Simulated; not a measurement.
# GePt: symmetry broken, then relaxed, part 2 of 3

This session takes GePt and sets out to relax the cell, break the symmetry and see whether a relaxation comes back and disturb the structure and relax it again.

DFT LDA, scalar-relativistic, plane waves, PAW. Earlier steps stand in the parts before.

### Step 3. The relaxation

The input, input.yaml:

```yaml
crystal:
  lattice:
    - [5.732, 0.0, 0.0]
    - [0.0, 3.701, 0.0]
    - [0.0, 0.0, 6.088]
  atoms:
    - { symbol: Ge, position: [0.805, 0.75, 0.59] }
    - { symbol: Ge, position: [0.195, 0.25, 0.41] }
    - { symbol: Ge, position: [0.695, 0.25, 0.09] }
    - { symbol: Ge, position: [0.305, 0.75, 0.91] }
    - { symbol: Pt, position: [0.99, 0.75, 0.195] }
    - { symbol: Pt, position: [0.01, 0.25, 0.805] }
    - { symbol: Pt, position: [0.51, 0.25, 0.695] }
    - { symbol: Pt, position: [0.49, 0.75, 0.305] }
basis:
  ecutwfc: 420
kpoints:
  mp_grid: { grid: [6, 10, 6] }
hamiltonian:
  xc: lda
scf:
  occupations: { method: gaussian, width: 0.1 }
output:
  forces: true
  stress: true
  eigenvalues: true
  write_density: true
  write_potential: true
  elf: true
  volumetric_format: npy
relax:
  adjacent_minimum: "off"
  f_tol: 0.005
  max_steps: 80
  cell: { stress_tol: 0.05 }
```

The run is started by

```
$ dft run input.yaml --threads 2 --pin off --max-ram 5120MiB --backend cpu --events-out ev --progress --plain --runs-dir out
```

The program printed:

```text
Warning: RAYON_NUM_THREADS=2 ignored (pool sized by the plan → 2); use --threads N
Engine: dft, x86_64-unknown-linux-gnu
Pseudopotentials: kind: paw
Pseudopotential: Ge, paw, valence charge 14, recommended cutoff 420 eV (normal), Ge.paw
Pseudopotential: Pt, paw, valence charge 18, recommended cutoff 420 eV (normal), Pt.paw
Functional definition: SPW92
  exchange = slater_x
  correlation = pw_c
Crystal: 8 atoms, lattice volume = 129.152 Å³
Basis set: ecut = 420 eV, 2543 PW (Γ)
Bands: 77, of which v1, the nominal top of the filled ones, is band 64 counted from 1 (63 counted from 0)
Symmetry: 8 space group operations
Space group: Pnma (ITA 62), of the structure as read, at distance tolerance 5.1e-5 Å
k-points: 96 of 360
Non-local potential: Ge, projectors of the file, l = 0: 2, l = 1: 2, l = 2: 3, l = 3: 1
Non-local potential: Pt, projectors of the file, l = 0: 3, l = 1: 2, l = 2: 2, l = 3: 1
PAW form: soft (Blöchl's): semilocal exchange-correlation on the pseudo side does not see the compensation charge
PAW frozen core: Ge, regenerated for the run's functional, and the local potential with it (the file was generated under x = pbe(κ = 0.804, μ = 0.2195149727645171), c = pbe(β = 0.06672455060314922))
PAW frozen core: Pt, regenerated for the run's functional, and the local potential with it (the file was generated under x = pbe(κ = 0.804, μ = 0.2195149727645171), c = pbe(β = 0.06672455060314922))
PAW one-centre angular grid: Ge, 590 points (default); XC on 64 Gauss nodes
PAW one-centre angular grid: Pt, 590 points (default); XC on 64 Gauss nodes
Initial density: superposition of atomic densities (neutral atoms: chi_scale 0, normalization atom), corrected by the library's trained network
Initial wavefunctions: pseudopotential atomic-orbital guess
Functional: x = slater, c = lda
SCF iter   1: F=—  HF=-65846.811030 eV  |F-HF|=—  |Δ(HF+E_count)|=         —  Δρ=6.45e-3  dr2=2.53e-2  ethr=1.77e-3  ⟨swp⟩=5.2  Hψ=24281  notcnv=0  defer=127
preconditioner: auto → Kerker (q_TF=auto, 2.724 Å⁻¹)  [metal: Δε(μ)=0.007 eV  Ē_g=17.398 eV  σ=0.100 eV  W_gap=0.04  n_scr=42 (ndim 8)  ℏωp=32.0 eV  f_vac=0.001  D(μ)=2.33/eV (n_scr^D=10)]
SCF iter   2: F=—  HF=-65846.806520 eV  |F-HF|=—  |Δ(HF+E_count)|=   4.51e-3  Δρ=3.24e-3  dr2=6.80e-3  ethr=1.97e-5  ⟨swp⟩=2.0  Hψ=12096  notcnv=0  defer=131
SCF iter   3: F=—  HF=-65846.805100 eV  |F-HF|=—  |Δ(HF+E_count)|=   1.42e-3  Δρ=1.13e-3  dr2=9.91e-4  ethr=5.31e-6  ⟨swp⟩=2.1  Hψ=9297  notcnv=0  defer=131
SCF iter   4: F=—  HF=-65846.804789 eV  |F-HF|=—  |Δ(HF+E_count)|=   3.11e-4  Δρ=3.09e-4  dr2=1.52e-4  ethr=7.74e-7  ⟨swp⟩=2.1  Hψ=11570  notcnv=0  defer=131
SCF iter   5: F=—  HF=-65846.804742 eV  |F-HF|=—  |Δ(HF+E_count)|=   4.74e-5  Δρ=1.38e-4  dr2=2.52e-5  ethr=1.19e-7  ⟨swp⟩=2.0  Hψ=11255  notcnv=0  defer=131
SCF iter   6: F=—  HF=-65846.804739 eV  |F-HF|=—  |Δ(HF+E_count)|=   2.90e-6  Δρ=2.72e-5  dr2=1.24e-6  ethr=1.97e-8  ⟨swp⟩=2.0  Hψ=11324  notcnv=0  defer=131
SCF iter   7: F=-65846.804739 eV  HF=-65846.804739 eV  |F-HF|=1.07e-8  |Δ(HF+E_count)|=   4.72e-8  Δρ=7.60e-6  dr2=8.85e-8  ethr=7.81e-11  ⟨swp⟩=10.9  Hψ=49481  notcnv=0
SCF 1 converged in 7 iterations: F = -65846.804739 eV  dr2 = 8.85e-8
relax step   1: F+E_penalty+E_count = -65846.80473867 eV  Δ(F+E_penalty+E_count) = +0.000e0 eV  max|allowed force component| = 2.742e-1 eV/Å  Δτ_max = 0.0000 Å  P = -2.854 GPa  Ω = 129.152 Å³  (7 SCF iters, dr2 threshold 1.00e-7 eV, accepted)
Crystal: 8 atoms, lattice volume = 124.852 Å³
Basis set: ecut = 420 eV, 2431 PW (Γ)
Initial density: handed on by an earlier stage of this run
Initial wavefunctions: those handed on with the density
iter 1 solved again at ethr=5.75e-5 eV; its pass at ethr=3.10e-3 eV (dr2=7.37e-2 eV) is discarded
SCF iter   1: F=—  HF=-65846.870484 eV  |F-HF|=—  |Δ(HF+E_count)|=         —  Δρ=8.43e-3  dr2=7.54e-2  ethr=5.75e-5  ⟨swp⟩=1.3  Hψ=30529  notcnv=0
preconditioner: auto → Kerker (q_TF=auto, 2.740 Å⁻¹)  [metal: Δε(μ)=0.041 eV  Ē_g=17.647 eV  σ=0.100 eV  W_gap=0.23  n_scr=42 (ndim 8)  ℏωp=32.6 eV  f_vac=0.000  D(μ)=2.04/eV (n_scr^D=10)]
SCF iter   2: F=—  HF=-65846.855275 eV  |F-HF|=—  |Δ(HF+E_count)|=   1.52e-2  Δρ=4.24e-3  dr2=1.68e-2  ethr=5.75e-5  ⟨swp⟩=1.2  Hψ=7436  notcnv=0
SCF iter   3: F=—  HF=-65846.850996 eV  |F-HF|=—  |Δ(HF+E_count)|=   4.28e-3  Δρ=8.56e-4  dr2=8.86e-4  ethr=1.31e-5  ⟨swp⟩=2.0  Hψ=9652  notcnv=0
SCF iter   4: F=—  HF=-65846.850804 eV  |F-HF|=—  |Δ(HF+E_count)|=   1.92e-4  Δρ=2.32e-4  dr2=4.69e-5  ethr=6.92e-7  ⟨swp⟩=2.0  Hψ=12001  notcnv=0
SCF iter   5: F=—  HF=-65846.850769 eV  |F-HF|=—  |Δ(HF+E_count)|=   3.49e-5  Δρ=1.13e-4  dr2=1.27e-5  ethr=3.66e-8  ⟨swp⟩=2.0  Hψ=11263  notcnv=0
SCF iter   6: F=—  HF=-65846.850766 eV  |F-HF|=—  |Δ(HF+E_count)|=   3.79e-6  Δρ=2.40e-5  dr2=9.96e-7  ethr=9.90e-9  ⟨swp⟩=2.4  Hψ=11901  notcnv=0
SCF iter   7: F=-65846.850765 eV  HF=-65846.850765 eV  |F-HF|=2.77e-8  |Δ(HF+E_count)|=   2.50e-7  Δρ=4.36e-6  dr2=4.49e-8  ethr=6.25e-10  ⟨swp⟩=9.1  Hψ=45949  notcnv=0
SCF 2 converged in 7 iterations: F = -65846.850765 eV  dr2 = 4.49e-8
relax step   2: F+E_penalty+E_count = -65846.85076533 eV  Δ(F+E_penalty+E_count) = -4.603e-2 eV  max|allowed force component| = 1.917e-1 eV/Å  Δτ_max = 0.0579 Å  P = +2.529 GPa  Ω = 124.852 Å³  energy of the carried Pulay correction = +1.267e-3 eV  (7 SCF iters, dr2 threshold 8.00e-7 eV, accepted)
Crystal: 8 atoms, lattice volume = 126.444 Å³
Basis set: ecut = 420 eV, 2467 PW (Γ)
iter 1 solved again at ethr=5.32e-6 eV; its pass at ethr=3.10e-3 eV (dr2=6.82e-3 eV) is discarded
SCF iter   1: F=—  HF=-65846.877346 eV  |F-HF|=—  |Δ(HF+E_count)|=         —  Δρ=2.96e-3  dr2=7.11e-3  ethr=5.32e-6  ⟨swp⟩=2.1  Hψ=31914  notcnv=0
preconditioner: auto → Kerker (q_TF=auto, 2.734 Å⁻¹)  [metal: Δε(μ)=0.010 eV  Ē_g=17.543 eV  σ=0.100 eV  W_gap=0.06  n_scr=42 (ndim 8)  ℏωp=32.4 eV  f_vac=0.001  D(μ)=2.21/eV (n_scr^D=10)]
SCF iter   2: F=—  HF=-65846.875925 eV  |F-HF|=—  |Δ(HF+E_count)|=   1.42e-3  Δρ=1.55e-3  dr2=1.56e-3  ethr=5.32e-6  ⟨swp⟩=1.1  Hψ=7407  notcnv=0
SCF iter   3: F=—  HF=-65846.875505 eV  |F-HF|=—  |Δ(HF+E_count)|=   4.19e-4  Δρ=3.12e-4  dr2=9.36e-5  ethr=1.22e-6  ⟨swp⟩=2.1  Hψ=9760  notcnv=0
SCF iter   4: F=—  HF=-65846.875480 eV  |F-HF|=—  |Δ(HF+E_count)|=   2.56e-5  Δρ=7.50e-5  dr2=5.13e-6  ethr=7.31e-8  ⟨swp⟩=2.0  Hψ=11999  notcnv=0
SCF iter   5: F=—  HF=-65846.875476 eV  |F-HF|=—  |Δ(HF+E_count)|=   3.31e-6  Δρ=3.89e-5  dr2=1.62e-6  ethr=6.25e-10  ⟨swp⟩=10.0  Hψ=60543  notcnv=0
SCF iter   6: F=-65846.875476 eV  HF=-65846.875476 eV  |F-HF|=6.33e-8  |Δ(HF+E_count)|=   3.60e-7  Δρ=8.31e-6  dr2=1.23e-7  ethr=6.25e-10  ⟨swp⟩=8.9  Hψ=45931  notcnv=0
SCF 3 converged in 6 iterations: F = -65846.875476 eV  dr2 = 1.23e-7
relax step   3: F+E_penalty+E_count = -65846.87547604 eV  Δ(F+E_penalty+E_count) = -2.471e-2 eV  max|allowed force component| = 1.345e-1 eV/Å  Δτ_max = 0.0177 Å  P = +0.342 GPa  Ω = 126.444 Å³  energy of the carried Pulay correction = +7.929e-4 eV  (6 SCF iters, dr2 threshold 8.00e-7 eV, accepted)
[... 10 lines left out ...]
relax step   4: F+E_penalty+E_count = -65846.88586718 eV  Δ(F+E_penalty+E_count) = -1.039e-2 eV  max|allowed force component| = 2.860e-2 eV/Å  Δτ_max = 0.0304 Å  P = +0.109 GPa  Ω = 126.741 Å³  energy of the carried Pulay correction = +7.050e-4 eV  (5 SCF iters, dr2 threshold 8.00e-7 eV, accepted)
[... 9 lines left out ...]
relax step   5: F+E_penalty+E_count = -65846.88572081 eV  Δ(F+E_penalty+E_count) = +1.464e-4 eV  max|allowed force component| = 2.862e-2 eV/Å  Δτ_max = 0.0065 Å  P = -0.207 GPa  Ω = 126.890 Å³  energy of the carried Pulay correction = +6.610e-4 eV  (5 SCF iters, dr2 threshold 6.79e-8 eV, rejected (line search))
[... 12 lines left out ...]
relax step   6: F+E_penalty+E_count = -65846.88607241 eV  Δ(F+E_penalty+E_count) = -2.052e-4 eV  max|allowed force component| = 2.044e-3 eV/Å  Δτ_max = 0.0031 Å  P = +0.011 GPa  Ω = 126.800 Å³  energy of the carried Pulay correction = +6.875e-4 eV  (8 SCF iters, accepted)
Initial wavefunctions: pseudopotential atomic-orbital guess (no wavefunctions were taken with the density)
iter 1 solved again at ethr=7.71e-8 eV; its pass at ethr=3.10e-3 eV (dr2=9.87e-5 eV) is discarded
SCF iter   1: F=—  HF=-65846.885357 eV  |F-HF|=—  |Δ(HF+E_count)|=         —  Δρ=2.87e-5  dr2=1.74e-7  ethr=7.71e-8  ⟨swp⟩=3.6  Hψ=41659  notcnv=0
preconditioner: auto → Kerker (q_TF=auto, 2.733 Å⁻¹)  [metal: Δε(μ)=0.016 eV  Ē_g=17.528 eV  σ=0.100 eV  W_gap=0.09  n_scr=42 (ndim 8)  ℏωp=32.3 eV  f_vac=0.001  D(μ)=2.26/eV (n_scr^D=10)]
SCF iter   2: F=—  HF=-65846.885360 eV  |F-HF|=—  |Δ(HF+E_count)|=   3.33e-6  Δρ=1.68e-5  dr2=9.19e-8  ethr=1.36e-10  ⟨swp⟩=2.0  Hψ=13449  notcnv=0
SCF iter   3: F=—  HF=-65846.885360 eV  |F-HF|=—  |Δ(HF+E_count)|=  3.78e-10  Δρ=5.55e-6  dr2=1.19e-8  ethr=7.18e-11  ⟨swp⟩=2.0  Hψ=13534  notcnv=0
SCF iter   4: F=—  HF=-65846.885360 eV  |F-HF|=—  |Δ(HF+E_count)|=   7.22e-9  Δρ=9.73e-7  dr2=1.11e-9  ethr=9.32e-12  ⟨swp⟩=2.0  Hψ=10266  notcnv=0
SCF iter   5: F=—  HF=-65846.885360 eV  |F-HF|=—  |Δ(HF+E_count)|=  3.20e-10  Δρ=2.93e-7  dr2=1.07e-10  ethr=1.00e-12  ⟨swp⟩=2.0  Hψ=11280  notcnv=0
SCF iter   6: F=-65846.885360 eV  HF=-65846.885360 eV  |F-HF|=2.91e-11  |Δ(HF+E_count)|=  1.46e-11  Δρ=5.92e-8  dr2=4.54e-12  ethr=1.00e-12  ⟨swp⟩=5.3  Hψ=31158  notcnv=0
SCF 7 converged in 6 iterations: F = -65846.885360 eV  dr2 = 4.54e-12
relax step   7: F+E_penalty+E_count = -65846.88536047 eV  Δ(F+E_penalty+E_count) = +7.119e-4 eV  max|allowed force component| = 2.047e-3 eV/Å  Δτ_max = 0.0000 Å  P = +0.015 GPa  Ω = 126.800 Å³  stress off target by 3.27e-2 GPa  SCF on the basis re-selected at this cell (its energy is not comparable with the rows above)  (6 SCF iters)
basis re-selected at this cell: Δ(F+E_penalty+E_count) = +7.119e-4 eV, ΔP = +0.005 GPa vs the last step (what re-selecting the basis moved, of the pressure what is left beyond the Pulay correction that the steps carried, after the strain that the cell walked since its last selection, with what the two solves' SCF thresholds leave and, on support functions, any second-order correction that the steps lacked; it is no measure of the basis error at this ecutwfc). This SCF's stress stands 3.27e-2 GPa from its target on what of the cell is left free (relax.cell.stress_tol is 5.00e-2 GPa) and its largest allowed force component is 2.05e-3 eV/Å (relax.f_tol is 5.00e-3 eV/Å): within both
SCF converged after 6 iterations
Free energy (F): -65846.885360 eV
Harris-Foulkes:  -65846.885360 eV  (|F-HF|=2.91e-11)
Internal energy: -65846.874042 eV  (E = F + TS)
E sigma→0 (E₀):  -65846.879701 eV
Entropy (-TS):   -0.011318 eV (-1.415 meV/atom)
Fermi energy:    18.063122 eV
--- Per-component energies (eV) ---
  E_band       = -1063.342102
  E_kinetic    = 3015.329768
  E_local      = -14905.962571  (includes V_loc(G=0)·N_el)
  E_nonlocal   = 2514.790621
  E_hartree    = 6123.324408
  E_xc         = -1349.780196
  E_vxc        = -1481.321635  (∫ρ·V_xc dr)
  E_paw        = -44479.369920  (= ΣΔE_a)
  E_vpaw       = -2452.829093  (= ΣTr[D̂ρ^β])
  E_aug_tail   = 0.001895  (compensation charges beyond the density's cutoff)
  E_ewald      = -16774.696830
  E_core_change = 9.488783  (= ΣΔE_core)
  E_smearing   = -0.011318  (= −TS)
  E_closure    = 0.000000  (closes the sum)
  Σ components = -65846.885360   (vs F -65846.885360, Δ=0.00e0)
--- Forces (eV/Å), atoms counted from 1 ---
  atom   1  Ge    -0.00082580     0.00000000    -0.00018406
  atom   2  Ge     0.00082580    -0.00000000     0.00018406
  atom   3  Ge     0.00082580    -0.00000000    -0.00018406
  atom   4  Ge    -0.00082580     0.00000000     0.00018406
  atom   5  Pt    -0.00106843    -0.00000000    -0.00204713
  atom   6  Pt     0.00106843     0.00000000     0.00204713
  atom   7  Pt     0.00106843    -0.00000000    -0.00204713
  atom   8  Pt    -0.00106843     0.00000000     0.00204713
  max |Σ_I F_I| component: 1.04e-17 eV/Å
--- Stress (GPa, compression-positive) ---
        0.012800      -0.000000      -0.000000
       -0.000000       0.032696       0.000000
       -0.000000       0.000000       0.000879
  P = ⅓ Tr σ = 0.0155 GPa (0.155 kbar)
--- Band table (eV; the first three rows and the last of 96) ---
  k-point 0: bands = ["-81.2671", "-81.2628", "-81.2624", "-81.2581", "-35.5089", "-35.5000", "-35.4833", "-35.4521", "-35.4193", "-35.4192", "-35.4069", "-35.3996", "-35.3779", "-35.3655", "-35.3492", "-35.3462", "-7.2452", "-7.2377", "-7.2345", "-7.2316", "-7.2204", "-7.2041", "-7.1975", "-7.1960", "-7.1924", "-7.1899", "-7.1837", "-7.1836", "-7.1781", "-7.1740", "-7.1728", "-7.1726", "-7.1700", "-7.1697", "-7.1674", "-7.1652", "4.6725", "7.8127", "7.8516", "9.0788", "10.4014", "10.4283", "11.8572", "12.0341", "12.1553", "12.3070", "12.4878", "12.9479", "13.1218", "13.1566", "13.5957", "13.9278", "13.9340", "14.6387", "14.6792", "14.8378", "14.9673", "15.0173", "15.1809", "15.2830", "15.5078", "16.4908", "16.5880", "17.0339", "18.6922", "19.0017", "21.0510", "21.2776", "21.4204", "21.8174", "22.8459", "23.2463", "23.2499", "23.8557", "24.3422", "24.4704", "25.5507"]
  k-point 1: bands = ["-81.2670", "-81.2638", "-81.2614", "-81.2583", "-35.5083", "-35.5010", "-35.4810", "-35.4547", "-35.4185", "-35.4173", "-35.4080", "-35.4007", "-35.3768", "-35.3662", "-35.3491", "-35.3465", "-7.2445", "-7.2380", "-7.2340", "-7.2315", "-7.2193", "-7.2052", "-7.1965", "-7.1957", "-7.1920", "-7.1904", "-7.1848", "-7.1845", "-7.1791", "-7.1751", "-7.1738", "-7.1713", "-7.1692", "-7.1685", "-7.1684", "-7.1647", "4.7964", "7.2389", "8.1959", "9.0210", "10.0406", "11.2131", "11.8164", "12.0982", "12.1957", "12.3499", "12.4548", "12.8102", "13.1377", "13.1845", "13.5117", "13.5691", "13.9671", "14.5108", "14.7053", "14.7207", "14.7620", "14.8978", "15.1533", "15.2567", "16.0187", "16.3654", "17.0506", "17.0900", "18.9421", "19.1064", "20.7848", "20.8814", "21.6330", "22.1061", "22.1293", "23.1594", "23.6225", "24.3495", "24.4540", "24.8322", "25.0988"]
  k-point 2: bands = ["-81.2665", "-81.2649", "-81.2604", "-81.2587", "-35.5070", "-35.5029", "-35.4755", "-35.4609", "-35.4166", "-35.4128", "-35.4106", "-35.4036", "-35.3742", "-35.3681", "-35.3487", "-35.3472", "-7.2428", "-7.2390", "-7.2329", "-7.2314", "-7.2162", "-7.2081", "-7.1949", "-7.1938", "-7.1917", "-7.1911", "-7.1873", "-7.1868", "-7.1803", "-7.1782", "-7.1732", "-7.1702", "-7.1692", "-7.1675", "-7.1675", "-7.1646", "5.1608", "6.4753", "8.4487", "8.8697", "10.2139", "11.5170", "11.9733", "12.2486", "12.2518", "12.2926", "12.4198", "12.4811", "13.1368", "13.3140", "13.3586", "13.6155", "13.8465", "14.2456", "14.4435", "14.5008", "14.6635", "14.9203", "15.1790", "15.5731", "15.7915", "16.3342", "17.3964", "18.0464", "18.9612", "19.4348", "20.0841", "20.3458", "21.7001", "22.0844", "22.7446", "23.8023", "23.8396", "23.9949", "24.8672", "25.1669", "25.1860"]
  k-point 95: bands = ["-81.2625", "-81.2625", "-81.2625", "-81.2625", "-35.4770", "-35.4770", "-35.4770", "-35.4770", "-35.4118", "-35.4118", "-35.4118", "-35.4118", "-35.3756", "-35.3756", "-35.3756", "-35.3756", "-7.2311", "-7.2311", "-7.2311", "-7.2311", "-7.2091", "-7.2091", "-7.2091", "-7.2091", "-7.1850", "-7.1850", "-7.1850", "-7.1850", "-7.1736", "-7.1736", "-7.1736", "-7.1736", "-7.1628", "-7.1628", "-7.1628", "-7.1628", "7.9205", "7.9205", "7.9205", "7.9205", "10.8842", "10.8842", "10.8842", "10.8842", "12.6904", "12.6904", "12.6904", "12.6904", "13.4304", "13.4304", "13.4304", "13.4304", "14.4399", "14.4399", "14.4399", "14.4399", "14.9747", "14.9747", "14.9747", "14.9747", "15.5224", "15.5224", "15.5224", "15.5224", "20.5496", "20.5496", "20.5496", "20.5496", "21.1365", "21.1365", "21.1365", "21.1365", "22.9061", "22.9061", "22.9061", "22.9061", "25.8474"]
--- Relaxed structure (6 steps of the walk, 5 accepted, 1 SCFs on fresh bases) ---
  F+E_penalty+E_count = -65846.88536047 eV   max|allowed force component| = 2.047e-3 eV/Å   (the final SCF, on the basis selected at the relaxed cell)
  cell:  # Å, volume = 126.8002 Å³
    - [5.704983788289719, 1.0046258268693984e-32, 3.593377631652246e-18]
    - [6.345588645585144e-33, 3.675004180386542, 2.5734899070145268e-33]
    - [3.816553213799526e-18, 4.233290071306252e-33, 6.047941209657536]
  atoms:
    - { symbol: Ge, position: [0.8146073054681213, 0.75, 0.5880606032591846] }
    - { symbol: Ge, position: [0.18539269453187884, 0.25, 0.41193939674081553] }
    - { symbol: Ge, position: [0.6853926945318788, 0.25, 0.08806060325918456] }
    - { symbol: Ge, position: [0.3146073054681212, 0.75, 0.9119393967408157] }
    - { symbol: Pt, position: [0.9990919167917073, 0.75, 0.1914288407145866] }
    - { symbol: Pt, position: [0.0009080832082930109, 0.25, 0.8085711592854138] }
    - { symbol: Pt, position: [0.500908083208293, 0.25, 0.6914288407145865] }
    - { symbol: Pt, position: [0.499091916791707, 0.75, 0.30857115928541345] }
```

Wall time 5.3 min (2 threads of AMD EPYC 7R43 (Zen 3), shared host); peak memory 0.96 GiB.

Step by step:

| step | E - E(step 1) (eV/cell) | largest force component (eV/Å) | pressure (GPa) | volume (Å³) |
| --- | --- | --- | --- | --- |
| 1 | 0.0000 | 0.2742 | -2.85 | 129.15 |
| 2 | -0.0460 | 0.1917 | 2.53 | 124.85 |
| 3 | -0.0707 | 0.1345 | 0.34 | 126.44 |
| 4 | -0.0811 | 0.0286 | 0.11 | 126.74 |
| 5 | -0.0810 | 0.0286 | -0.21 | 126.89 |
| 6 | -0.0813 | 0.0020 | 0.01 | 126.80 |
| 7 | -0.0806 | 0.0020 | 0.02 | 126.80 |

Step 1 is the start. Step 7 repeats the geometry before it on a plane-wave basis chosen anew for that cell, so its energy need not be comparable with the rows above. Step 5 was tried and not accepted.

|  | before | after | change |
| --- | --- | --- | --- |
| a (Å) | 5.732 | 5.705 | -0.5 % |
| b (Å) | 3.701 | 3.675 | -0.7 % |
| c (Å) | 6.088 | 6.048 | -0.7 % |
| volume (Å³/atom) | 16.14 | 15.85 | -1.8 % |
| shortest distance (Å) | 2.504 | 2.469 | -1.4 % |
| space group (0.01 Å) | Pnma | Pnma | same |

The run keeps the 8 symmetry operations of the start, so it could not have lowered the symmetry.

Density in a lattice plane of the grid's cell (edges 5.70 and 6.05 Å, at 0.250 of the third edge), which holds Ge and Pt.

Ten even steps from ' ' (0.04 e/Å³) to '@' (44.84 e/Å³):
```
                                            
....                                      ..
::....                                  ....
::::..                                  ..::
::....            ....::....            ....
                  ..::::::..                
                  ....::::..                
                    ......                  
                                            
                                            
      ::++--                                
      ==@@++                                
      ..::..                                
                                            
                                            
                                            
                            ..::..          
                            ==@@++..        
                            --**--          
                                            
```
Columns run along the first of these edges and rows up along the second, over one cell in 22 and 20 even steps from the bottom left corner. Atoms in the plane (fractional): Ge at (0.19, 0.41), Ge at (0.69, 0.09), Pt at (0.00, 0.81), Pt at (0.50, 0.69).

ELF in the same plane.

Ten even steps from '0' (0.01) to '9' (0.68):
```
6654332123456555566545
9975432234455666665568
9996433334555444444689
9997433346887543334699
9985333368999853333689
8764333469999974333468
5544444468999964333345
5566665556899754322334
5655556654566544321234
5543224554333332110113
4420002555332221000013
5420001454321110000013
5531013444221111100013
5554444443222343321113
3455544322234555443222
2234332111345544444432
1111110001355410134442
2111000001355200014543
2222100001344200025553
3333211011355432246643
```
Columns run along the first of these edges and rows up along the second, over one cell in 22 and 20 even steps from the bottom left corner. Atoms in the plane (fractional): Ge at (0.19, 0.41), Ge at (0.69, 0.09), Pt at (0.00, 0.81), Pt at (0.50, 0.69).

Both are smooth fields of the valence electrons: close to the nuclei they are not physical.

The highest ELF values outside the cores: 0.49 on the Ge–Pt line, 1.1 Å from Ge.

(Part 2 of 3 ends here.)
